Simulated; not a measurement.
# H₁₁HfNO₃Si₃: one molecule under many settings, part 2 of 2

Gaussian basis; the settings change from run to run. Earlier steps stand in the parts before.

## (5) r2SCAN/def2-SVPD

Options: D3(BJ) dispersion, relativity set to none.

in.yaml reads:

```yaml
crystal:
  periodic: [false, false, false]
  atoms:
    - {symbol: N, position_ang: [1.261846, 2.150054, -0.511088]}
    - {symbol: Hf, position_ang: [0.251564, 0.426543, -0.134671]}
    - {symbol: O, position_ang: [1.298121, -1.045368, -0.858518]}
    - {symbol: Si, position_ang: [2.110823, -2.332015, -1.448987]}
    - {symbol: O, position_ang: [-1.514576, 0.585397, -0.935598]}
    - {symbol: Si, position_ang: [-3.009450, 0.645355, -1.588464]}
    - {symbol: O, position_ang: [0.041895, 0.157105, 1.787322]}
    - {symbol: Si, position_ang: [-0.036971, 0.092400, 3.413464]}
    - {symbol: H, position_ang: [2.264365, 2.239644, -0.597318]}
    - {symbol: H, position_ang: [0.847084, 3.063612, -0.628994]}
    - {symbol: H, position_ang: [1.295244, -3.020629, -2.484154]}
    - {symbol: H, position_ang: [2.412177, -3.291230, -0.353451]}
    - {symbol: H, position_ang: [3.389253, -1.882820, -2.061768]}
    - {symbol: H, position_ang: [-3.152502, -0.401111, -2.635022]}
    - {symbol: H, position_ang: [-3.237078, 1.979269, -2.205383]}
    - {symbol: H, position_ang: [-4.035058, 0.419705, -0.535699]}
    - {symbol: H, position_ang: [1.331867, 0.031635, 3.993578]}
    - {symbol: H, position_ang: [-0.791150, -1.116346, 3.840450]}
    - {symbol: H, position_ang: [-0.727445, 1.298810, 3.944292]}
basis:
  gaussian: {orbitals: def2-SVPD}
hamiltonian: {xc: {name: r2SCAN}, dispersion: d3bj, pseudopotentials: {relativity: none}}
output: {forces: true}
```

Started as:

```
> dft run in.yaml --threads 4 --pin off --events-out ev --progress --plain --max-ram 46080MiB --backend cuda --devices 0, --max-vram 37GiB
```

Log (excerpt; [...] marks lines left out):

```text
Warning: the engine holds no damping parameters fitted to this dispersion correction and functional, so the run takes those fitted to r2scan beside the three-body term, which d3bj leaves out (hamiltonian.dispersion, under Limitations)
Functional definition: r2SCAN
  name "r2SCAN"
  cite "Furness, Kaplan, Ning, Perdew & Sun, J. Phys. Chem. Lett. 11, 8208 (2020) doi:10.1021/acs.jpclett.0c02405"
  cite "Furness, Kaplan, Ning, Perdew & Sun, J. Phys. Chem. Lett. 11, 9248 (2020) doi:10.1021/acs.jpclett.0c03077"
  parent r2scan
[...]
2438 factors; their error is unknown
[...]
mean field -32741.12180832 eV, -1203.2140337264 hartree, gradient 1.8e-5 eV, S^2 0.000000; 0 other end points of the search recorded, 0 dependent functions left out
[...]
reference -32741.12183880 eV, -1203.2140348466 hartree; 48, 48 occupied and 236, 236 virtual orbitals, 2438 factors
Total energy: -32741.26134730 eV, -1203.2191616892 hartree
[...]
Atom 8 at     2.264365     2.239644    -0.597318 Å, force     0.276832     0.050626    -0.023563 eV/Å
Atom 9 at     0.847084     3.063612    -0.628994 Å, force    -0.091812     0.264883    -0.031683 eV/Å
Atom 10 at     1.295244    -3.020629    -2.484154 Å, force    -0.063921    -0.054924    -0.081415 eV/Å
Atom 11 at     2.412177    -3.291230    -0.353451 Å, force     0.023641    -0.076449     0.086346 eV/Å
Atom 12 at     3.389253    -1.882820    -2.061768 Å, force     0.101691     0.035310    -0.049109 eV/Å
Atom 13 at    -3.152502    -0.401111    -2.635022 Å, force    -0.011890    -0.082538    -0.082930 eV/Å
Atom 14 at    -3.237078     1.979269    -2.205383 Å, force    -0.018532     0.105848    -0.049466 eV/Å
Atom 15 at    -4.035058     0.419705    -0.535699 Å, force    -0.081676    -0.017844     0.083200 eV/Å
Atom 16 at     1.331867     0.031635     3.993578 Å, force     0.109095    -0.004583     0.046457 eV/Å
Atom 17 at    -0.791150    -1.116346     3.840450 Å, force    -0.059368    -0.095562     0.033759 eV/Å
Atom 18 at    -0.727445     1.298810     3.944292 Å, force    -0.054868     0.096598     0.042582 eV/Å
Dipole moment:     0.134623     0.226027    -0.106696 e Å
```

Run time: 2.1 s. Hardware: 1 × H100 (card shared with other runs) with 4 threads of AMD EPYC 7R13, shared host; peak host memory 0.9 GiB.

Largest force 0.939 eV/Å, dipole 1.36 D.

## (6) wB97X-V/ANO-RCC-VTZP

Set apart from the defaults: the search for lower states set to light.

in.yaml: that of step 5 with these lines changed.

```diff
@@ -23,4 +23,5 @@
 basis:
-  gaussian: {orbitals: def2-SVPD}
-hamiltonian: {xc: {name: r2SCAN}, dispersion: d3bj, pseudopotentials: {relativity: none}}
+  gaussian: {orbitals: ANO-RCC-VTZP}
+hamiltonian: {xc: {name: wB97X-V}}
+scf: {lower_state_search: light}
 output: {forces: true}
```

Same command.

Log (excerpt; [...] marks lines left out):

```text
Functional definition: wB97X-V
  name "wB97X-V"
  cite "Mardirossian & Head-Gordon, Phys. Chem. Chem. Phys. 16, 9904 (2014) doi:10.1039/C3CP54374A"
  cite "Becke, J. Chem. Phys. 107, 8554 (1997) doi:10.1063/1.475007"
  cite "Vydrov & Van Voorhis, J. Chem. Phys. 133, 244103 (2010) doi:10.1063/1.3521275"
[...]
      + integral(e_c_pw_opposite_spin*poly(b97_u_opposite, cos0, cos1)) + vv10(b, c)
3733 factors; their error is unknown
839 factors; integrals over basis functions are off by at most 1.1e-5 eV
[...]
mean field -441857.37086823 eV, -16237.9588777243 hartree, gradient 3.2e-5 eV, S^2 0.000000; 0 other end points of the search recorded, 0 dependent functions left out
[...]
reference -441857.37086404 eV, -16237.9588775706 hartree; 78, 78 occupied and 402, 402 virtual orbitals, 3733 factors
Total energy: -441857.37086404 eV, -16237.9588775706 hartree
Relativity: scalar
[...]
Atom 9 at     0.847084     3.063612    -0.628994 Å, force    -0.011455     0.026969    -0.003591 eV/Å
Atom 10 at     1.295244    -3.020629    -2.484154 Å, force     0.017768     0.030090     0.037167 eV/Å
Atom 11 at     2.412177    -3.291230    -0.353451 Å, force    -0.016691     0.038368    -0.028923 eV/Å
Atom 12 at     3.389253    -1.882820    -2.061768 Å, force    -0.045474    -0.004588     0.023644 eV/Å
Atom 13 at    -3.152502    -0.401111    -2.635022 Å, force     0.015648     0.030325     0.037357 eV/Å
Atom 14 at    -3.237078     1.979269    -2.205383 Å, force     0.017784    -0.041717     0.024170 eV/Å
Atom 15 at    -4.035058     0.419705    -0.535699 Å, force     0.042649     0.005474    -0.026922 eV/Å
Atom 16 at     1.331867     0.031635     3.993578 Å, force    -0.040722     0.003241    -0.030874 eV/Å
Atom 17 at    -0.791150    -1.116346     3.840450 Å, force     0.023963     0.037542    -0.025122 eV/Å
Atom 18 at    -0.727445     1.298810     3.944292 Å, force     0.022409    -0.035181    -0.029478 eV/Å
Dipole moment:     0.127116     0.213229    -0.104272 e Å
```

It took 20 s on 1 × H100 (card shared with other runs) with 4 threads of AMD EPYC 7R13, shared host; peak host memory 2.5 GiB.

Largest force 0.652 eV/Å, dipole 1.29 D.

## (7) rPW86-PBE/def2-SVPD

Options: atoms shaken by 0.08 Å.

in.yaml reads:

```yaml
crystal:
  periodic: [false, false, false]
  atoms:
    - {symbol: N, position_ang: [1.291418, 2.202440, -0.398015]}
    - {symbol: Hf, position_ang: [0.287108, 0.415888, -0.289023]}
    - {symbol: O, position_ang: [1.371429, -0.948850, -0.838707]}
    - {symbol: Si, position_ang: [2.181382, -2.316314, -1.398820]}
    - {symbol: O, position_ang: [-1.546955, 0.475101, -0.845444]}
    - {symbol: Si, position_ang: [-2.980733, 0.450348, -1.567222]}
    - {symbol: O, position_ang: [0.157117, 0.251149, 1.764951]}
    - {symbol: Si, position_ang: [0.048052, 0.160237, 3.394941]}
    - {symbol: H, position_ang: [2.330580, 2.255575, -0.581282]}
    - {symbol: H, position_ang: [0.808514, 2.956645, -0.653919]}
    - {symbol: H, position_ang: [1.411946, -3.156600, -2.456455]}
    - {symbol: H, position_ang: [2.298076, -3.214547, -0.352447]}
    - {symbol: H, position_ang: [3.338914, -1.910867, -1.950863]}
    - {symbol: H, position_ang: [-3.155209, -0.416575, -2.700519]}
    - {symbol: H, position_ang: [-3.283827, 1.993515, -2.263241]}
    - {symbol: H, position_ang: [-3.938101, 0.374869, -0.605989]}
    - {symbol: H, position_ang: [1.387806, -0.026533, 3.939227]}
    - {symbol: H, position_ang: [-0.869360, -1.148598, 3.766667]}
    - {symbol: H, position_ang: [-0.716077, 1.228085, 3.955259]}
basis:
  gaussian: {orbitals: def2-SVPD}
hamiltonian: {xc: {name: rPW86-PBE}}
output: {forces: true}
```

Launched as before.

Log (excerpt; [...] marks lines left out):

```text
Functional definition: rPW86-PBE
  name "rPW86-PBE"
  cite "Murray, Lee & Langreth, J. Chem. Theory Comput. 5, 2754 (2009) doi:10.1021/ct900365q"
  cite "Perdew, Burke & Ernzerhof, Phys. Rev. Lett. 77, 3865 (1996) doi:10.1103/PhysRevLett.77.3865"
  parent pbe
[...]
2438 factors; their error is unknown
[...]
mean field -32786.38517715 eV, -1204.8774318501 hartree, gradient 3.7e-5 eV, S^2 0.000000; 0 other end points of the search recorded, 0 dependent functions left out
[...]
reference -32786.38540320 eV, -1204.8774401573 hartree; 48, 48 occupied and 236, 236 virtual orbitals, 2438 factors
Total energy: -32786.38540320 eV, -1204.8774401573 hartree
Atom 0 at     1.291418     2.202440    -0.398015 Å, force     3.796275    -4.346600     0.532496 eV/Å
Atom 1 at     0.287108     0.415888    -0.289023 Å, force    -0.918480     3.061911     4.737731 eV/Å
[...]
Atom 9 at     0.808514     2.956645    -0.653919 Å, force    -2.183664     4.600519    -1.374707 eV/Å
Atom 10 at     1.411946    -3.156600    -2.456455 Å, force     0.159183     0.733063     0.375263 eV/Å
Atom 11 at     2.298076    -3.214547    -0.352447 Å, force     0.463893    -1.451575     2.020203 eV/Å
Atom 12 at     3.338914    -1.910867    -1.950863 Å, force     3.197510     1.061681    -1.388933 eV/Å
Atom 13 at    -3.155209    -0.416575    -2.700519 Å, force     0.067375    -1.039967    -0.700364 eV/Å
Atom 14 at    -3.283827     1.993515    -2.263241 Å, force     0.479143    -1.852368     0.809127 eV/Å
Atom 15 at    -3.938101     0.374869    -0.605989 Å, force    -2.355225    -0.576686     2.180243 eV/Å
Atom 16 at     1.387806    -0.026533     3.939227 Å, force     0.648842     0.054174     0.506377 eV/Å
Atom 17 at    -0.869360    -1.148598     3.766667 Å, force     1.012586     1.142436    -0.254662 eV/Å
Atom 18 at    -0.716077     1.228085     3.955259 Å, force    -0.469601     1.298858     0.592942 eV/Å
Dipole moment:     0.411258    -0.108585    -0.530156 e Å
```

Wall time 4.1 s (1 × H100 (card shared with other runs) with 4 threads of AMD EPYC 7R13, shared host); peak host memory 0.96 GiB.

Largest force 5.796 eV/Å, dipole 3.26 D.

## (8) B3LYP5/def2-mTZVP

Options: atoms shaken by 0.15 Å.

in.yaml reads:

```yaml
crystal:
  periodic: [false, false, false]
  atoms:
    - {symbol: N, position_ang: [1.326482, 2.097214, -0.293410]}
    - {symbol: Hf, position_ang: [0.237821, 0.438199, -0.252717]}
    - {symbol: O, position_ang: [1.220123, -1.216180, -0.852086]}
    - {symbol: Si, position_ang: [2.342838, -2.495543, -1.441975]}
    - {symbol: O, position_ang: [-1.505601, 0.498315, -0.990009]}
    - {symbol: Si, position_ang: [-2.903376, 0.503787, -1.380356]}
    - {symbol: O, position_ang: [0.107287, -0.210405, 1.617386]}
    - {symbol: Si, position_ang: [0.312191, 0.226399, 3.692918]}
    - {symbol: H, position_ang: [2.413969, 2.312363, -0.541617]}
    - {symbol: H, position_ang: [0.670596, 3.120971, -0.720589]}
    - {symbol: H, position_ang: [1.305385, -2.933419, -2.464770]}
    - {symbol: H, position_ang: [2.324608, -3.364865, -0.208891]}
    - {symbol: H, position_ang: [3.469462, -1.964640, -2.037775]}
    - {symbol: H, position_ang: [-3.269435, -0.596216, -2.697308]}
    - {symbol: H, position_ang: [-3.051272, 1.991864, -2.076263]}
    - {symbol: H, position_ang: [-4.042424, 0.615384, -0.318866]}
    - {symbol: H, position_ang: [1.066897, -0.139713, 3.970984]}
    - {symbol: H, position_ang: [-0.864888, -0.809915, 4.129761]}
    - {symbol: H, position_ang: [-0.702347, 1.504526, 3.856696]}
basis:
  gaussian: {orbitals: def2-mTZVP}
hamiltonian: {xc: {name: B3LYP5}}
output: {forces: true}
```

Started as:

```
> dft run in.yaml --threads 4 --pin off --events-out ev --progress --plain --max-ram 46080MiB --backend cpu
```

Log (excerpt; [...] marks lines left out):

```text
Functional definition: B3LYP5
  name "B3LYP5"
  cite "Stephens, Devlin, Chabalowski & Frisch, J. Phys. Chem. 98, 11623 (1994) doi:10.1021/j100096a001"
  cite "Becke, Phys. Rev. A 38, 3098 (1988) doi:10.1103/PhysRevA.38.3098"
  cite "Lee, Yang & Parr, Phys. Rev. B 37, 785 (1988) doi:10.1103/PhysRevB.37.785"
  cite "Vosko, Wilk & Nusair, Can. J. Phys. 58, 1200 (1980) doi:10.1139/p80-159"
[...]
2136 factors; integrals over basis functions are off by at most 1.1e-3 eV
[...]
mean field -32739.01872083 eV, -1203.1367466866 hartree, gradient 6.6e-5 eV, S^2 0.000000; 0 other end points of the search recorded, 0 dependent functions left out
[...]
reference -32739.01916418 eV, -1203.1367629794 hartree; 48, 48 occupied and 178, 178 virtual orbitals, 2136 factors
Total energy: -32739.01916418 eV, -1203.1367629794 hartree
[...]
Atom 9 at     0.670596     3.120971    -0.720589 Å, force     2.750344    -3.800917     1.636608 eV/Å
Atom 10 at     1.305385    -2.933419    -2.464770 Å, force     1.084557    -0.634003     0.041440 eV/Å
Atom 11 at     2.324608    -3.364865    -0.208891 Å, force     0.799337    -0.051609    -0.665003 eV/Å
Atom 12 at     3.469462    -1.964640    -2.037775 Å, force     2.110178     0.574690    -0.639077 eV/Å
Atom 13 at    -3.269435    -0.596216    -2.697308 Å, force     0.446672     1.389027     2.219213 eV/Å
Atom 14 at    -3.051272     1.991864    -2.076263 Å, force    -0.190932    -1.603840     0.518910 eV/Å
Atom 15 at    -4.042424     0.615384    -0.318866 Å, force     0.975733    -0.666329    -0.513905 eV/Å
Atom 16 at     1.066897    -0.139713     3.970984 Å, force    43.056867   -19.176754    15.794529 eV/Å
Atom 17 at    -0.864888    -0.809915     4.129761 Å, force     1.546742     0.966298    -0.198930 eV/Å
Atom 18 at    -0.702347     1.504526     3.856696 Å, force     2.242682    -0.959757     0.061207 eV/Å
Dipole moment:     1.041241     0.317708     0.590885 e Å
```

It took 6.5 s on 4 threads of AMD EPYC 7R13, shared host; peak memory 0.84 GiB.

Largest force 54.727 eV/Å, dipole 5.95 D.

## (9) All runs side by side

| level | charge | multiplicity | geometry | functions | energy (eV) | time |
| --- | --- | --- | --- | --- | --- | --- |
| PBE/x2c-TZVPPall | 0 | 1 | relaxed | 501 | -441805.442 | 6 s |
| B3LYP5/def2-mTZVP | 1 | 2 | relaxed | 226 | -32745.885 | 12 s |
| SPW92/def2-TZVPP | 1 | 2 | shaken, point charge | 460 | -32601.584 | 18 s |
| r2SCAN/def2-SVPD | 0 | 1 | relaxed | 284 | -32741.261 | 2.1 s |
| wB97X-V/ANO-RCC-VTZP | 0 | 1 | relaxed | 480 | -441857.371 | 20 s |
| rPW86-PBE/def2-SVPD | 0 | 1 | shaken | 284 | -32786.385 | 4.1 s |
| B3LYP5/def2-mTZVP | 0 | 1 | shaken | 226 | -32739.019 | 6.5 s |

## (10) Outcome

This closing draws on all 2 parts.

```
                                         quantity                       value
                                             runs                           7
                                         quickest     r2SCAN/def2-SVPD, 2.1 s
                                          slowest  wB97X-V/ANO-RCC-VTZP, 20 s
spread of total energies, same state and geometry                 409116.1 eV
                  dipole, same state and geometry              1.29 to 1.38 D
```

In words: wB97X-V/ANO-RCC-VTZP took 9 times as long as r2SCAN/def2-SVPD. The jobs differ in tasks and options as well as level. The totals spread over 409116 eV; they can't be compared across methods or bases. Some of these runs are scalar-relativistic and others not, which shifts the totals of all-electron atoms past neon by several eV an atom and more; core potentials, where a basis has them, take the core out of the total altogether. At the PBE0-D4/def2-TZVP geometry and in the same state, the sound runs without point charges leave forces up to 0.94 eV/Å (r2SCAN/def2-SVPD), against 54.7 eV/Å where the atoms were moved. At that geometry and state the dipole changes by 7 % between the lowest and highest value.
